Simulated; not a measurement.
# Li2MgH2N2: gradients and densities at the nuclei, part 3 of 3

Aim: the electric field gradients, contact densities and, where there is spin, contact fields at the nuclei of Li2MgH2N2, and how far they depend on positions and on the level of theory. The cell is a computed entry of the Materials Project. Planned: a single point, then r2SCAN, then a check of method with width.

DFT, PBE, plane-wave PAW, default files, scalar-relativistic, as far as a step names no other. The steps go on from the part before.

### 4 A check on settings: scf.occupations.method = methfessel_paxton, scf.occupations.width = 0.3

Contents of input.yaml:

```yaml
crystal:
  lattice:
    - [5.136781, 0.0, 0.0]
    - [0.0, 9.767938, 0.0]
    - [0.0, 0.0, 5.236011]
  atoms:
    - { symbol: Li, position: [0.0, 0.254254, 0.25] }
    - { symbol: Li, position: [0.5, 0.245746, 0.75] }
    - { symbol: Li, position: [0.0, 0.745746, 0.75] }
    - { symbol: Li, position: [0.5, 0.754254, 0.25] }
    - { symbol: Li, position: [0.5, 0.511876, 0.25] }
    - { symbol: Li, position: [0.0, 0.988124, 0.75] }
    - { symbol: Li, position: [0.5, 0.488124, 0.75] }
    - { symbol: Li, position: [0.0, 0.011876, 0.25] }
    - { symbol: Mg, position: [0.5, 0.238666, 0.25] }
    - { symbol: Mg, position: [0.0, 0.261334, 0.75] }
    - { symbol: Mg, position: [0.5, 0.761334, 0.75] }
    - { symbol: Mg, position: [0.0, 0.738666, 0.25] }
    - { symbol: H, position: [0.833162, 0.443078, 0.449894] }
    - { symbol: H, position: [0.666838, 0.056922, 0.949894] }
    - { symbol: H, position: [0.833162, 0.556922, 0.949894] }
    - { symbol: H, position: [0.666838, 0.943078, 0.449894] }
    - { symbol: H, position: [0.333162, 0.943078, 0.050106] }
    - { symbol: H, position: [0.166838, 0.556922, 0.550106] }
    - { symbol: H, position: [0.333162, 0.056922, 0.550106] }
    - { symbol: H, position: [0.166838, 0.443078, 0.050106] }
    - { symbol: "N", position: [0.728105, 0.357347, 0.502753] }
    - { symbol: "N", position: [0.771895, 0.142653, 0.002753] }
    - { symbol: "N", position: [0.728105, 0.642653, 0.002753] }
    - { symbol: "N", position: [0.771895, 0.857347, 0.502753] }
    - { symbol: "N", position: [0.228105, 0.857347, 0.997247] }
    - { symbol: "N", position: [0.271895, 0.642653, 0.497247] }
    - { symbol: "N", position: [0.228105, 0.142653, 0.497247] }
    - { symbol: "N", position: [0.271895, 0.357347, 0.997247] }
kpoints:
  mp_grid: { grid: [4, 2, 4] }
scf:
  occupations: { method: methfessel_paxton, width: 0.3 }
hamiltonian:
  xc: pbe
  pseudopotentials: { kind: paw }
output:
  forces: true
  stress: true
  populations: true
  efg:
    quadrupole_moments_barn: { Li: -0.0401, Mg: 0.1994, H: 0.00285783, "N": 0.02044 }
    contact_densities: true
```

Run with:

```sh
dft run input.yaml --threads 1 --pin off --max-ram 2560MiB --backend cpu --events-out ev --progress --plain --runs-dir out
```

The program printed:

```text
Warning: RAYON_NUM_THREADS=1 ignored (pool sized by the plan → 1); use --threads N
Engine: dft, aarch64-unknown-linux-gnu
Pseudopotentials: kind: paw
Pseudopotential: Li, paw, valence charge 3, recommended cutoff 420 eV (normal), Li.paw
Pseudopotential: Mg, paw, valence charge 10, recommended cutoff 420 eV (normal), Mg.paw
Pseudopotential: H, paw, valence charge 1, recommended cutoff 420 eV (normal), H.paw
Pseudopotential: N, paw, valence charge 5, recommended cutoff 420 eV (normal), N.paw
Functional definition: PBE
  parameter kappa = 0.804
  parameter beta = 0.06672455060314922
  exchange = pbe_x(kappa = kappa, mu = beta*pi^2/3)
  correlation = pbe_c(beta = beta)
Crystal: 28 atoms, lattice volume = 262.721 Å³
Basis set: ecut = 420 eV, 5181 PW (Γ), exchange–correlation on 72×144×72 points (8 copies of the dense FFT grid, shifted against one another)
Bands: 84, of which v1, the nominal top of the filled ones, is band 56 counted from 1 (55 counted from 0)
Symmetry: 8 space group operations
Space group: Pbcn (ITA 60), of the structure as read, at distance tolerance 6.4e-5 Å
k-points: 18 of 32
Non-local potential: Li, projectors of the file, l = 0: 3, l = 1: 2, l = 2: 1
Non-local potential: Mg, projectors of the file, l = 0: 3, l = 1: 2, l = 2: 1
Non-local potential: H, projectors of the file, l = 0: 2, l = 1: 1
Non-local potential: N, projectors of the file, l = 0: 2, l = 1: 2, l = 2: 1
PAW form: soft (Blöchl's): semilocal exchange-correlation on the pseudo side does not see the compensation charge
PAW one-centre angular grid: Li, 110 points (default); XC on 64 Gauss nodes
PAW one-centre angular grid: Mg, 110 points (default); XC on 64 Gauss nodes
PAW one-centre angular grid: H, 110 points (default); XC on 64 Gauss nodes
PAW one-centre angular grid: N, 110 points (default); XC on 64 Gauss nodes
Initial density: superposition of atomic densities (neutral atoms: chi_scale 0, normalization atom), corrected by the library's trained network
Initial wavefunctions: pseudopotential atomic-orbital guess
Functional: x = pbe(κ = 0.804, μ = 0.2195149727645171), c = pbe(β = 0.06672455060314922)
SCF iter   1: F=—  HF=-12548.082814 eV  |F-HF|=—  |Δ(HF+E_count)|=         —  Δρ=1.82e-3  dr2=9.32e-3  ethr=1.77e-3  ⟨swp⟩=8.3  Hψ=7296  notcnv=0
preconditioner: auto → Resta (q_TF=auto, 2.367 Å⁻¹)  ε∞=3.0  [insulator: Δε(μ)=2.324 eV  Ē_g=13.059 eV  σ=0.300 eV  W_gap=1.00  n_scr=54 (ndim 8)  ℏωp=18.3 eV  f_vac=0.003  D(μ)=-0.00/eV (n_scr^D=0)  ε∞_Penn≈3.0]
SCF iter   2: F=—  HF=-12548.080100 eV  |F-HF|=—  |Δ(HF+E_count)|=   2.71e-3  S|Δr|=    0.00e0  Δρ=9.09e-4  dr2=2.82e-3  ethr=8.32e-6  ⟨swp⟩=2.6  Hψ=2482  notcnv=0
SCF iter   3: F=—  HF=-12548.080402 eV  |F-HF|=—  |Δ(HF+E_count)|=   3.01e-4  S|Δr|=    0.00e0  Δρ=2.15e-4  dr2=9.15e-5  ethr=2.52e-6  ⟨swp⟩=2.1  Hψ=1586  notcnv=0
SCF iter   4: F=—  HF=-12548.080608 eV  |F-HF|=—  |Δ(HF+E_count)|=   2.06e-4  S|Δr|=    0.00e0  Δρ=7.46e-5  dr2=1.53e-5  ethr=8.17e-8  ⟨swp⟩=2.0  Hψ=2057  notcnv=0
SCF iter   5: F=—  HF=-12548.080616 eV  |F-HF|=—  |Δ(HF+E_count)|=   8.06e-6  S|Δr|=    0.00e0  Δρ=1.67e-5  dr2=6.66e-7  ethr=1.36e-8  ⟨swp⟩=2.9  Hψ=2088  notcnv=0
SCF iter   6: F=-12548.080617 eV  HF=-12548.080617 eV  |F-HF|=4.66e-8  |Δ(HF+E_count)|=   4.09e-7  S|Δr|=    0.00e0  Δρ=4.07e-6  dr2=4.09e-8  ethr=8.93e-11  ⟨swp⟩=10.7  Hψ=7473  notcnv=0
SCF 1 converged in 6 iterations: F = -12548.080617 eV  dr2 = 4.09e-8
SCF converged after 6 iterations
Stability not checked: this state was not tested for a lower state beside it, because cold or Methfessel-Paxton smearing, or corrected tetrahedra, fill the levels in a way that the test cannot read (fill_not_monotonic; see scf.lower_state_search)
Free energy (F): -12548.080617 eV
Harris-Foulkes:  -12548.080617 eV  (|F-HF|=4.66e-8)
Internal energy: -12548.080617 eV  (E = F + TS)
E sigma→0 (E₀):  -12548.080617 eV
Entropy (-TS):   0.000000 eV (0.000 meV/atom)
Fermi energy:    4.570964 eV
Step filling:    the computed levels leave a gap of 2.3220 eV = 7.7 smearing widths at the electron count; against every level under it full and every level over it empty, smearing changes F+E_penalty+E_count by +1.63e-6 meV and its σ→0 estimate by -1.11e-5 meV
--- Per-component energies (eV) ---
  E_band       = -2197.037738
  E_kinetic    = 1649.235830
  E_local      = -10267.661129  (includes V_loc(G=0)·N_el)
  E_nonlocal   = 491.643673
  E_hartree    = 3635.684937
  E_xc         = -764.694053
  E_vxc        = -977.287803  (∫ρ·V_xc dr)
  E_paw        = -2356.845793  (= ΣΔE_a)
  E_vpaw       = -364.332466  (= ΣTr[D̂ρ^β])
  E_aug_tail   = -0.009645  (compensation charges beyond the density's cutoff)
  E_ewald      = -4935.434437
  E_smearing   = 0.000000  (= −TS)
  E_closure    = -0.000000  (closes the sum)
  Σ components = -12548.080617   (vs F -12548.080617, Δ=0.00e0)
--- Forces (eV/Å), atoms counted from 1 ---
  atom   1  Li    -0.00000000    -0.03023712     0.00000000
  atom   2  Li     0.00000000     0.03023712     0.00000000
  atom   3  Li     0.00000000     0.03023712    -0.00000000
  atom   4  Li     0.00000000    -0.03023712     0.00000000
  atom   5  Li     0.00000000     0.05249598     0.00000000
  atom   6  Li     0.00000000    -0.05249598     0.00000000
  atom   7  Li     0.00000000    -0.05249598     0.00000000
  atom   8  Li     0.00000000     0.05249598     0.00000000
  atom   9  Mg     0.00000000     0.00018236     0.00000000
  atom  10  Mg     0.00000000    -0.00018236     0.00000000
  atom  11  Mg    -0.00000000    -0.00018236     0.00000000
  atom  12  Mg     0.00000000     0.00018236     0.00000000
  atom  13  H      0.00914063    -0.02206454     0.00259211
  atom  14  H     -0.00914063     0.02206454     0.00259211
  atom  15  H      0.00914063     0.02206454     0.00259211
  atom  16  H     -0.00914063    -0.02206454     0.00259211
  atom  17  H      0.00914063    -0.02206454    -0.00259211
  atom  18  H     -0.00914063     0.02206454    -0.00259211
  atom  19  H      0.00914063     0.02206454    -0.00259211
  atom  20  H     -0.00914063    -0.02206454    -0.00259211
  atom  21  N     -0.03812307     0.09405707     0.03025994
  atom  22  N      0.03812307    -0.09405707     0.03025994
  atom  23  N     -0.03812307    -0.09405707     0.03025994
  atom  24  N      0.03812307     0.09405707     0.03025994
  atom  25  N     -0.03812307     0.09405707    -0.03025994
  atom  26  N      0.03812307    -0.09405707    -0.03025994
  atom  27  N     -0.03812307    -0.09405707    -0.03025994
  atom  28  N      0.03812307     0.09405707    -0.03025994
  max |Σ_I F_I| component: 1.39e-17 eV/Å
--- Stress (GPa, compression-positive) ---
       -0.595854       0.000000       0.000000
        0.000000      -0.651566       0.000000
        0.000000       0.000000      -0.624286
  P = ⅓ Tr σ = -0.6239 GPa (-6.239 kbar)
--- PAW observables at the nuclei: V_zz in 10²¹ V/m², potentials from the cell's mean, atoms counted from 1 ---
  atom   1  Li V_zz =    -0.101642   η = 0.5063   by run symmetry: allowed   C_q = +0.0986 MHz
            electrostatic potential = -166.409001 V   contact ρ = 94.657196 e/Å³
  atom   2  Li V_zz =    -0.101642   η = 0.5063   by run symmetry: allowed   C_q = +0.0986 MHz
            electrostatic potential = -166.409001 V   contact ρ = 94.657196 e/Å³
  atom   3  Li V_zz =    -0.101642   η = 0.5063   by run symmetry: allowed   C_q = +0.0986 MHz
            electrostatic potential = -166.409001 V   contact ρ = 94.657196 e/Å³
  atom   4  Li V_zz =    -0.101642   η = 0.5063   by run symmetry: allowed   C_q = +0.0986 MHz
            electrostatic potential = -166.409001 V   contact ρ = 94.657196 e/Å³
  atom   5  Li V_zz =    +0.163817   η = 0.4518   by run symmetry: allowed   C_q = -0.1588 MHz
            electrostatic potential = -166.028906 V   contact ρ = 94.558273 e/Å³
  atom   6  Li V_zz =    +0.163817   η = 0.4518   by run symmetry: allowed   C_q = -0.1588 MHz
            electrostatic potential = -166.028906 V   contact ρ = 94.558273 e/Å³
  atom   7  Li V_zz =    +0.163817   η = 0.4518   by run symmetry: allowed   C_q = -0.1588 MHz
            electrostatic potential = -166.028906 V   contact ρ = 94.558273 e/Å³
  atom   8  Li V_zz =    +0.163817   η = 0.4518   by run symmetry: allowed   C_q = -0.1588 MHz
            electrostatic potential = -166.028906 V   contact ρ = 94.558273 e/Å³
  atom   9  Mg V_zz =    -1.229161   η = 0.7137   by run symmetry: allowed   C_q = -5.9264 MHz
            electrostatic potential = -1099.373278 V   contact ρ = 7798.244742 e/Å³
  atom  10  Mg V_zz =    -1.229161   η = 0.7137   by run symmetry: allowed   C_q = -5.9264 MHz
            electrostatic potential = -1099.373278 V   contact ρ = 7798.244742 e/Å³
  atom  11  Mg V_zz =    -1.229161   η = 0.7137   by run symmetry: allowed   C_q = -5.9264 MHz
            electrostatic potential = -1099.373278 V   contact ρ = 7798.244742 e/Å³
  atom  12  Mg V_zz =    -1.229161   η = 0.7137   by run symmetry: allowed   C_q = -5.9264 MHz
            electrostatic potential = -1099.373278 V   contact ρ = 7798.244742 e/Å³
  atom  13  H  V_zz =    +3.625118   η = 0.0330   by run symmetry: allowed   C_q = +0.2505 MHz
            electrostatic potential = -37.128856 V   contact ρ = 3.137106 e/Å³
  atom  14  H  V_zz =    +3.625118   η = 0.0330   by run symmetry: allowed   C_q = +0.2505 MHz
            electrostatic potential = -37.128856 V   contact ρ = 3.137106 e/Å³
  atom  15  H  V_zz =    +3.625118   η = 0.0330   by run symmetry: allowed   C_q = +0.2505 MHz
            electrostatic potential = -37.128856 V   contact ρ = 3.137106 e/Å³
  atom  16  H  V_zz =    +3.625118   η = 0.0330   by run symmetry: allowed   C_q = +0.2505 MHz
            electrostatic potential = -37.128856 V   contact ρ = 3.137106 e/Å³
  atom  17  H  V_zz =    +3.625118   η = 0.0330   by run symmetry: allowed   C_q = +0.2505 MHz
            electrostatic potential = -37.128856 V   contact ρ = 3.137106 e/Å³
  atom  18  H  V_zz =    +3.625118   η = 0.0330   by run symmetry: allowed   C_q = +0.2505 MHz
            electrostatic potential = -37.128856 V   contact ρ = 3.137106 e/Å³
  atom  19  H  V_zz =    +3.625118   η = 0.0330   by run symmetry: allowed   C_q = +0.2505 MHz
            electrostatic potential = -37.128856 V   contact ρ = 3.137106 e/Å³
  atom  20  H  V_zz =    +3.625118   η = 0.0330   by run symmetry: allowed   C_q = +0.2505 MHz
            electrostatic potential = -37.128856 V   contact ρ = 3.137106 e/Å³
  atom  21  N  V_zz =    +5.517354   η = 0.1740   by run symmetry: allowed   C_q = +2.7269 MHz
            electrostatic potential = -510.686127 V   contact ρ = 1413.216062 e/Å³
  atom  22  N  V_zz =    +5.517354   η = 0.1740   by run symmetry: allowed   C_q = +2.7269 MHz
            electrostatic potential = -510.686127 V   contact ρ = 1413.216062 e/Å³
  atom  23  N  V_zz =    +5.517354   η = 0.1740   by run symmetry: allowed   C_q = +2.7269 MHz
            electrostatic potential = -510.686127 V   contact ρ = 1413.216062 e/Å³
  atom  24  N  V_zz =    +5.517354   η = 0.1740   by run symmetry: allowed   C_q = +2.7269 MHz
            electrostatic potential = -510.686127 V   contact ρ = 1413.216062 e/Å³
  atom  25  N  V_zz =    +5.517354   η = 0.1740   by run symmetry: allowed   C_q = +2.7269 MHz
            electrostatic potential = -510.686127 V   contact ρ = 1413.216062 e/Å³
  atom  26  N  V_zz =    +5.517354   η = 0.1740   by run symmetry: allowed   C_q = +2.7269 MHz
            electrostatic potential = -510.686127 V   contact ρ = 1413.216062 e/Å³
  atom  27  N  V_zz =    +5.517354   η = 0.1740   by run symmetry: allowed   C_q = +2.7269 MHz
            electrostatic potential = -510.686127 V   contact ρ = 1413.216062 e/Å³
  atom  28  N  V_zz =    +5.517354   η = 0.1740   by run symmetry: allowed   C_q = +2.7269 MHz
            electrostatic potential = -510.686127 V   contact ρ = 1413.216062 e/Å³
--- Band table (eV; the first three rows and the last of 18) ---
  k-point 0: bands = ["-69.8277", "-69.8277", "-69.8275", "-69.8275", "-40.7955", "-40.7952", "-40.7635", "-40.7634", "-40.5084", "-40.5082", "-40.5060", "-40.5058", "-36.6051", "-36.6051", "-36.6041", "-36.6041", "-36.5991", "-36.5991", "-36.5972", "-36.5972", "-36.5584", "-36.5584", "-36.5567", "-36.5567", "-10.6527", "-10.2846", "-10.2664", "-10.0544", "-10.0150", "-9.9792", "-9.9736", "-9.8706", "-1.7904", "-1.3867", "-1.1279", "-0.9992", "-0.8105", "-0.8031", "-0.5923", "-0.4565", "0.6569", "0.8524", "1.7062", "1.8265", "1.8926", "1.9558", "2.0864", "2.3428", "2.3845", "2.3855", "2.4041", "2.4272", "2.6456", "2.9510", "3.1982", "3.4078", "5.7298", "7.0075", "7.0512", "7.1755", "7.1843", "8.3269", "9.0103", "9.1976", "10.5334", "10.5883", "10.6543", "11.5349", "11.5753", "12.1288", "12.2032", "12.3980", "12.7180", "13.4726", "13.6023", "13.6427", "13.7595", "13.8310", "13.8775", "13.9435", "13.9547", "14.0584", "14.1328", "14.2168"]
  k-point 1: bands = ["-69.8277", "-69.8277", "-69.8275", "-69.8275", "-40.7908", "-40.7906", "-40.7682", "-40.7680", "-40.5082", "-40.5080", "-40.5065", "-40.5063", "-36.6049", "-36.6049", "-36.6043", "-36.6043", "-36.5986", "-36.5986", "-36.5972", "-36.5972", "-36.5581", "-36.5581", "-36.5569", "-36.5569", "-10.5713", "-10.2445", "-10.2242", "-10.1497", "-10.0506", "-10.0178", "-9.9552", "-9.8814", "-1.6747", "-1.4061", "-1.1813", "-1.0415", "-0.9963", "-0.9907", "-0.5460", "-0.4457", "0.8940", "0.9931", "1.3676", "1.8102", "1.8442", "1.8883", "1.9770", "2.3368", "2.4426", "2.4977", "2.5276", "2.5577", "2.6611", "2.8398", "2.8492", "3.0846", "6.4827", "7.2366", "7.5262", "7.6700", "7.8521", "8.9245", "9.2573", "9.2935", "10.1105", "10.7256", "10.7274", "11.6407", "11.7568", "11.8560", "12.2505", "12.6243", "12.7130", "12.8863", "12.9383", "13.3108", "13.3226", "13.4845", "13.6072", "13.8178", "13.8302", "13.8743", "14.1839", "14.2005"]
  k-point 2: bands = ["-69.8276", "-69.8276", "-69.8276", "-69.8276", "-40.7795", "-40.7795", "-40.7793", "-40.7793", "-40.5075", "-40.5075", "-40.5073", "-40.5073", "-36.6046", "-36.6046", "-36.6046", "-36.6046", "-36.5977", "-36.5977", "-36.5977", "-36.5977", "-36.5575", "-36.5575", "-36.5575", "-36.5575", "-10.3671", "-10.3671", "-10.1599", "-10.1599", "-10.1047", "-10.1047", "-9.9150", "-9.9150", "-1.3679", "-1.3679", "-1.3578", "-1.3578", "-1.0787", "-1.0787", "-0.4663", "-0.4663", "1.0884", "1.0884", "1.4079", "1.4079", "1.8517", "1.8517", "2.2081", "2.2081", "2.2793", "2.2793", "2.6323", "2.6323", "2.7350", "2.7350", "2.8633", "2.8633", "7.3194", "7.3194", "8.3986", "8.3986", "8.6446", "8.6446", "9.8560", "9.8560", "10.6954", "10.6954", "11.0877", "11.0877", "11.4675", "11.4675", "11.7867", "11.7867", "12.0346", "12.0346", "12.8513", "12.8513", "13.2279", "13.2279", "13.7230", "13.7230", "13.8289", "13.8289", "13.9446", "13.9446"]
  k-point 17: bands = ["-69.8276", "-69.8276", "-69.8276", "-69.8276", "-40.7794", "-40.7794", "-40.7794", "-40.7794", "-40.5077", "-40.5077", "-40.5077", "-40.5077", "-36.6046", "-36.6046", "-36.6046", "-36.6046", "-36.5976", "-36.5976", "-36.5976", "-36.5976", "-36.5570", "-36.5570", "-36.5570", "-36.5570", "-10.1992", "-10.1992", "-10.1992", "-10.1992", "-10.0639", "-10.0639", "-10.0639", "-10.0639", "-1.5597", "-1.5597", "-1.5597", "-1.5597", "-0.9261", "-0.9261", "-0.9261", "-0.9261", "1.1939", "1.1939", "1.1939", "1.1939", "2.0522", "2.0522", "2.0522", "2.0522", "2.8418", "2.8418", "2.8418", "2.8418", "2.9226", "2.9226", "2.9226", "2.9226", "8.1720", "8.1720", "8.1720", "8.1720", "9.9649", "9.9649", "9.9649", "9.9649", "10.5795", "10.5795", "10.5795", "10.5795", "11.2996", "11.2996", "11.2996", "11.2996", "12.1142", "12.1142", "12.1142", "12.1142", "12.9046", "12.9046", "12.9046", "12.9046", "13.3795", "13.3795", "13.3795", "13.3795"]
--- Löwdin populations: 28 sites ---
  site symbol       q [e]
     0     Li      2.3351
     1     Li      2.3351
     2     Li      2.3351
     3     Li      2.3351
     4     Li      2.3136
     5     Li      2.3136
     6     Li      2.3136
     7     Li      2.3136
     8     Mg      8.5041
     9     Mg      8.5041
    10     Mg      8.5041
    11     Mg      8.5041
    12      H      0.7899
    13      H      0.7899
    14      H      0.7899
    15      H      0.7899
    16      H      0.7899
    17      H      0.7899
    18      H      0.7899
    19      H      0.7899
    20      N      6.4584
    21      N      6.4584
    22      N      6.4584
    23      N      6.4584
    24      N      6.4584
    25      N      6.4584
    26      N      6.4584
    27      N      6.4584
  spilling = 0.012514 (of n_electrons = 112.000000)
```

It took 41 s on 1 thread of an Arm CPU, shared host; peak memory 0.66 GiB.

At the end: gap on the mesh 2.32 eV, largest force 0.106 eV/Å, pressure -0.6 GPa.

What changed since step 2 (V_zz in 10²¹ V/m²):

| site | atoms | V_zz, PBE | V_zz, new settings | η, PBE | η, new settings |
| --- | --- | --- | --- | --- | --- |
| Li1 | 1, 2, 3, … | -0.10 | -0.10 | 0.51 | 0.51 |
| Li5 | 5, 6, 7, … | 0.16 | 0.16 | 0.45 | 0.45 |
| Mg | 9, 10, 11, … | -1.23 | -1.23 | 0.71 | 0.71 |
| H | 13, 14, 15, … | 3.63 | 3.63 | 0.03 | 0.03 |
| N | 21, 22, 23, … | 5.52 | 5.52 | 0.17 | 0.17 |

The sizes of the gradients above 0.15 moved by less than 0.1 % at any site. The free energy stayed within 0.1 meV/atom. These settings are under the usual standard, though here the error is small.

### 5 Spectra that follow from step 2

¹⁴N (I = 1, Q = 20.44 mb) in zero field: pure quadrupole lines, for atoms at rest. Strengths are squared matrix elements for a powder, against the strongest line of the same site.

```
site  count  line (MHz)  strength
   N      8       0.237      1.00
   N      8        1.93      1.00
   N      8        2.16      1.00
```

### 6 Outcome

This closing draws on all 3 parts.

| quantity | value |
| --- | --- |
| state (step 2) | gap on the mesh 2.32 eV, largest force 0.106 eV/Å, pressure -0.6 GPa |
| V_zz by site, step 2 (10²¹ V/m²) | Li1 -0.10, Li5 0.16, Mg -1.23, H 3.63, N 5.52 |
| largest C_Q in size, step 2 | 5.93 MHz, ²⁵Mg at Mg |
| step 3 (functional r2SCAN) against step 2 | 1.8 % in the median, 7 % at the site that moves most (small gradients counted from 0.15; N, 5.52 to 5.89) |
| step 4 (scf.occupations.method = methfessel_paxton, scf.occupations.width = 0.3) against step 2 | less than 0.1 % at any site; coarse settings |

In words: The largest gradient sits at N (1 H at 1.03 Å, 3 Li at 2.06–2.17 Å, 2 Mg at 2.11–2.12 Å; also 1 Li at 2.32 Å). Going from PBE to r2SCAN moves the gradients by up to 7 % at the worst site (1.8 % in the median). The highest ¹⁴N quadrupole line lies at 2.16 MHz, for nuclei at rest; thermal motion mostly lowers such lines a little. In separate tests V_zz from these PAW files lay typically within 2 to 3 % of all-electron values, with misses above 10 % on Li. 

These are semilocal Kohn-Sham gaps, which aren't the measured quantity. Such gaps usually fall short of the measured ones.
